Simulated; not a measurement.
# C₂H₄OSi: single points with varied inputs, part 2 of 2

Gaussian basis; the settings change from run to run. The steps go on from the part before.

## Step 7: r2SCAN50/def2-mTZVP

Options: D3(BJ) with three-body dispersion.

in.yaml

```yaml
crystal:
  periodic: [false, false, false]
  atoms:
    - {symbol: O, position_ang: [-0.426027, 1.663313, -1.009403]}
    - {symbol: Si, position_ang: [0.263458, 0.703853, 0.127516]}
    - {symbol: C, position_ang: [0.614863, -1.040848, -0.069685]}
    - {symbol: C, position_ang: [-0.433192, -0.824272, 0.748693]}
    - {symbol: H, position_ang: [-1.008007, 1.238317, -1.642186]}
    - {symbol: H, position_ang: [1.082000, 1.626730, 0.931548]}
    - {symbol: H, position_ang: [1.101958, -1.939953, -0.431929]}
    - {symbol: H, position_ang: [-1.102852, -1.484340, 1.289746]}
basis:
  gaussian: {orbitals: def2-mTZVP}
hamiltonian: {xc: {name: r2SCAN50}, dispersion: d3bjatm}
output: {forces: true}
```

Run with:

```bash
dft run in.yaml --threads 2 --pin off --events-out ev --progress --plain --max-ram 4352MiB
```

Output (excerpt; [...] marks lines left out):

```text
Functional definition: r2SCAN50
  name "r2SCAN50"
  cite "Bursch, Neugebauer, Ehlert & Grimme, J. Chem. Phys. 156, 134105 (2022) doi:10.1063/5.0086040"
  cite "Furness, Kaplan, Ning, Perdew & Sun, J. Phys. Chem. Lett. 11, 8208 (2020) doi:10.1021/acs.jpclett.0c02405"
  cite "Furness, Kaplan, Ning, Perdew & Sun, J. Phys. Chem. Lett. 11, 9248 (2020) doi:10.1021/acs.jpclett.0c03077"
  parent r2scan
[...]
887 factors; integrals over basis functions are off by at most 1.0e-3 eV
[...]
mean field -12060.09198735 eV, -443.2002059110 hartree, gradient 2.7e-5 eV, S^2 0.000000; 0 other end points of the search recorded, 0 dependent functions left out
[...]
reference -12060.09199376 eV, -443.2002061469 hartree; 19, 19 occupied and 77, 77 virtual orbitals, 887 factors
Total energy: -12060.14416097 eV, -443.2021232562 hartree
Atom 0 at    -0.426027     1.663313    -1.009403 Å, force    -0.108778    -0.411430    -0.030317 eV/Å
Atom 1 at     0.263458     0.703853     0.127516 Å, force    -0.056110     0.021367    -0.077626 eV/Å
Atom 2 at     0.614863    -1.040848    -0.069685 Å, force    -0.387339     0.032739     0.287128 eV/Å
Atom 3 at    -0.433192    -0.824272     0.748693 Å, force     0.361111    -0.122014    -0.297079 eV/Å
Atom 4 at    -1.008007     1.238317    -1.642186 Å, force     0.254068     0.187102     0.275807 eV/Å
Atom 5 at     1.082000     1.626730     0.931548 Å, force    -0.121363    -0.150482    -0.115602 eV/Å
Atom 6 at     1.101958    -1.939953    -0.431929 Å, force    -0.140034     0.256327     0.111066 eV/Å
Atom 7 at    -1.102852    -1.484340     1.289746 Å, force     0.198446     0.186392    -0.153377 eV/Å
Dipole moment:    -0.138278    -0.273438    -0.104700 e Å
```

It took 3.6 s on 2 threads of Arm Neoverse V1, shared host.

Largest force 0.483 eV/Å, dipole 1.56 D.

## Step 8: r2SCAN0/6-31G*

Set apart from the defaults: charge -1, multiplicity 2, atoms shaken by 0.03 Å, D3(BJ) dispersion.

in.yaml

```yaml
crystal:
  periodic: [false, false, false]
  atoms:
    - {symbol: O, position_ang: [-0.439770, 1.586062, -0.984640]}
    - {symbol: Si, position_ang: [0.245098, 0.659295, 0.129126]}
    - {symbol: C, position_ang: [0.587922, -1.056073, -0.064279]}
    - {symbol: C, position_ang: [-0.413084, -0.879694, 0.775541]}
    - {symbol: H, position_ang: [-1.042781, 1.235727, -1.628443]}
    - {symbol: H, position_ang: [1.120012, 1.600528, 0.929441]}
    - {symbol: H, position_ang: [1.083169, -1.915895, -0.429039]}
    - {symbol: H, position_ang: [-1.122322, -1.461705, 1.290224]}
basis:
  gaussian: {orbitals: "6-31G*"}
total_charge: -1
magnetization: {spin_polarized: true, initial_magnetization: 1}
hamiltonian: {xc: {name: r2SCAN0}, dispersion: d3bj}
output: {forces: true}
```

Launched as before.

Output (excerpt; [...] marks lines left out):

```text
Warning: the engine holds no damping parameters fitted to this dispersion correction and functional, so the run takes those fitted to r2scan0 beside the three-body term, which d3bj leaves out (hamiltonian.dispersion, under Limitations)
Functional definition: r2SCAN0
  name "r2SCAN0"
  cite "Bursch, Neugebauer, Ehlert & Grimme, J. Chem. Phys. 156, 134105 (2022) doi:10.1063/5.0086040"
  cite "Furness, Kaplan, Ning, Perdew & Sun, J. Phys. Chem. Lett. 11, 8208 (2020) doi:10.1021/acs.jpclett.0c02405"
  cite "Furness, Kaplan, Ning, Perdew & Sun, J. Phys. Chem. Lett. 11, 9248 (2020) doi:10.1021/acs.jpclett.0c03077"
  parent r2scan
[...]
704 factors; integrals over basis functions are off by at most 9.6e-4 eV
[...]
mean field -12055.92188798 eV, -443.0469575858 hartree, gradient 2.9e-5 eV, S^2 0.763021; 4 other end points of the search recorded, 0 dependent functions left out
[...]
reference -12055.92189591 eV, -443.0469578773 hartree; 20, 19 occupied and 52, 53 virtual orbitals, 704 factors
Total energy: -12055.96886108 eV, -443.0486838154 hartree
Atom 0 at    -0.439770     1.586062    -0.984640 Å, force    -0.803735     2.755308    -1.681254 eV/Å
Atom 1 at     0.245098     0.659295     0.129126 Å, force     1.035710    -2.728987     2.309694 eV/Å
Atom 2 at     0.587922    -1.056073    -0.064279 Å, force     5.002371    -0.497210    -4.744876 eV/Å
Atom 3 at    -0.413084    -0.879694     0.775541 Å, force    -4.873801     2.482689     4.192910 eV/Å
Atom 4 at    -1.042781     1.235727    -1.628443 Å, force    -0.078403    -0.594214     0.041810 eV/Å
Atom 5 at     1.120012     1.600528     0.929441 Å, force    -0.293137     0.096323    -0.384458 eV/Å
Atom 6 at     1.083169    -1.915895    -0.429039 Å, force     0.802930    -0.799060    -0.316569 eV/Å
Atom 7 at    -1.122322    -1.461705     1.290224 Å, force    -0.791936    -0.714848     0.582742 eV/Å
Dipole moment:    -0.313595     0.418297    -0.496424 e Å
```

Wall time 7 s (2 threads of Arm Neoverse V1, shared host).

Largest force 6.913 eV/Å, ⟨S²⟩ 0.763.

## Step 9: BHLYP/cc-pVTZ

in.yaml

```yaml
crystal:
  periodic: [false, false, false]
  atoms:
    - {symbol: O, position_ang: [-0.426027, 1.663313, -1.009403]}
    - {symbol: Si, position_ang: [0.263458, 0.703853, 0.127516]}
    - {symbol: C, position_ang: [0.614863, -1.040848, -0.069685]}
    - {symbol: C, position_ang: [-0.433192, -0.824272, 0.748693]}
    - {symbol: H, position_ang: [-1.008007, 1.238317, -1.642186]}
    - {symbol: H, position_ang: [1.082000, 1.626730, 0.931548]}
    - {symbol: H, position_ang: [1.101958, -1.939953, -0.431929]}
    - {symbol: H, position_ang: [-1.102852, -1.484340, 1.289746]}
basis:
  gaussian: {orbitals: cc-pVTZ}
hamiltonian: {xc: {name: BHLYP}}
output: {forces: true}
```

Launched as before.

Output (excerpt; [...] marks lines left out):

```text
Functional definition: BHLYP
  name "BHLYP"
  cite "Becke, J. Chem. Phys. 98, 1372 (1993) doi:10.1063/1.464304"
  cite "Becke, Phys. Rev. A 38, 3098 (1988) doi:10.1103/PhysRevA.38.3098"
  cite "Lee, Yang & Parr, Phys. Rev. B 37, 785 (1988) doi:10.1103/PhysRevB.37.785"
[...]
1127 factors; their error is unknown
[...]
mean field -12062.57600188 eV, -443.2914917615 hartree, gradient 2.5e-5 eV, S^2 0.000000; 0 other end points of the search recorded, 0 dependent functions left out
[...]
reference -12062.57615921 eV, -443.2914975430 hartree; 19, 19 occupied and 161, 161 virtual orbitals, 1127 factors
Total energy: -12062.57615921 eV, -443.2914975430 hartree
Atom 0 at    -0.426027     1.663313    -1.009403 Å, force    -0.265681    -0.365980    -0.243277 eV/Å
Atom 1 at     0.263458     0.703853     0.127516 Å, force     0.068215     0.073477     0.067803 eV/Å
Atom 2 at     0.614863    -1.040848    -0.069685 Å, force    -0.239440    -0.131186     0.179660 eV/Å
Atom 3 at    -0.433192    -0.824272     0.748693 Å, force     0.187439    -0.219485    -0.153441 eV/Å
Atom 4 at    -1.008007     1.238317    -1.642186 Å, force     0.313546     0.268424     0.330450 eV/Å
Atom 5 at     1.082000     1.626730     0.931548 Å, force    -0.126371    -0.131249    -0.127104 eV/Å
Atom 6 at     1.101958    -1.939953    -0.431929 Å, force    -0.176457     0.295894     0.135133 eV/Å
Atom 7 at    -1.102852    -1.484340     1.289746 Å, force     0.238748     0.210105    -0.189224 eV/Å
Dipole moment:    -0.138474    -0.256348    -0.109474 e Å
```

Run time: 3.9 s. Hardware: 2 threads of Arm Neoverse V1, shared host; peak memory 0.37 GiB.

Largest force 0.529 eV/Å, dipole 1.49 D.

## Step 10: PBE-QIDH/def2-TZVPP

Set apart from the defaults: atoms shaken by 0.15 Å.

in.yaml

```yaml
crystal:
  periodic: [false, false, false]
  atoms:
    - {symbol: O, position_ang: [-0.632402, 1.660607, -1.065330]}
    - {symbol: Si, position_ang: [0.485721, 0.605912, 0.026009]}
    - {symbol: C, position_ang: [0.640957, -0.874597, -0.018128]}
    - {symbol: C, position_ang: [-0.455593, -0.809928, 0.843312]}
    - {symbol: H, position_ang: [-1.065717, 1.131429, -1.772640]}
    - {symbol: H, position_ang: [1.059946, 1.590569, 0.782451]}
    - {symbol: H, position_ang: [1.274483, -1.950268, -0.506540]}
    - {symbol: H, position_ang: [-1.226582, -1.654092, 1.359598]}
basis:
  gaussian: {orbitals: def2-TZVPP}
hamiltonian: {xc: {name: PBE-QIDH}}
```

The command is unchanged.

Output (excerpt; [...] marks lines left out):

```text
Functional definition: PBE-QIDH
  name "PBE-QIDH"
  cite "Brémond, Sancho-García, Pérez-Jiménez & Adamo, J. Chem. Phys. 141, 031101 (2014) doi:10.1063/1.4890314"
  cite "Perdew, Burke & Ernzerhof, Phys. Rev. Lett. 77, 3865 (1996) doi:10.1103/PhysRevLett.77.3865"
[...]
1141 factors; integrals over basis functions are off by at most 8.1e-4 eV
[...]
mean field -12042.76336069 eV, -442.5633906273 hartree, gradient 9.0e-6 eV, S^2 0.000000; 0 other end points of the search recorded, 0 dependent functions left out
8 core orbitals not correlated: weight in the atoms' cores, before any rotation towards them, 1.000 or more for the frozen orbitals, at most 0.000 for the correlated occupied ones
reference -12042.76337313 eV, -442.5633910842 hartree; 11, 11 occupied and 172, 172 virtual orbitals, 1141 factors
second order -21.04858286 eV of doubles, -0.00000000 eV of singles
Total energy: -12049.77956741 eV, -442.8212314686 hartree
```

It took 5.5 s on 2 threads of Arm Neoverse V1, shared host; peak memory 0.36 GiB.

## Step 11: The runs in one table

```tsv
level	charge	multiplicity	geometry	functions	energy (eV)	time
revPBE/6-31G	0	1	relaxed, point charge	48	-12057.044	1.4 s
SVWN5/cc-pVTZ	0	1	shaken	180	-11998.920	1.7 s
r2SCAN/def2-TZVP	0	1	relaxed	154	-12060.477	6 s
PBE-QIDH/aug-cc-pVTZ	0	1	relaxed	280	-12054.068	34 s
wB97X/def2-TZVP	0	1	relaxed	154	-12063.824	6 s
r2SCAN50/def2-mTZVP	0	1	relaxed	96	-12060.144	3.6 s
r2SCAN0/6-31G*	-1	2	shaken	72	-12055.969	7 s
BHLYP/cc-pVTZ	0	1	relaxed	180	-12062.576	3.9 s
PBE-QIDH/def2-TZVPP	0	1	shaken	191	-12049.780	5.5 s
```

## Step 12: What came out

The summary covers parts 1 to 2.

| quantity | value |
| --- | --- |
| runs | 9 |
| quickest | revPBE/6-31G, 1.4 s |
| slowest | PBE-QIDH/aug-cc-pVTZ, 34 s |
| spread of total energies, same state and geometry | 9.8 eV |
| dipole, same state and geometry | 1.49 to 1.61 D |

Run time spans a factor of 24, from revPBE/6-31G to PBE-QIDH/aug-cc-pVTZ. The jobs differ in tasks and options as well as level. At the PBE0-D4/def2-TZVP geometry and in the same state, runs without warnings or point charges leave forces up to 0.53 eV/Å (BHLYP/cc-pVTZ), against 2.7 eV/Å where the atoms were moved. At that geometry and state the dipole changes by 8 % between the lowest and highest value.
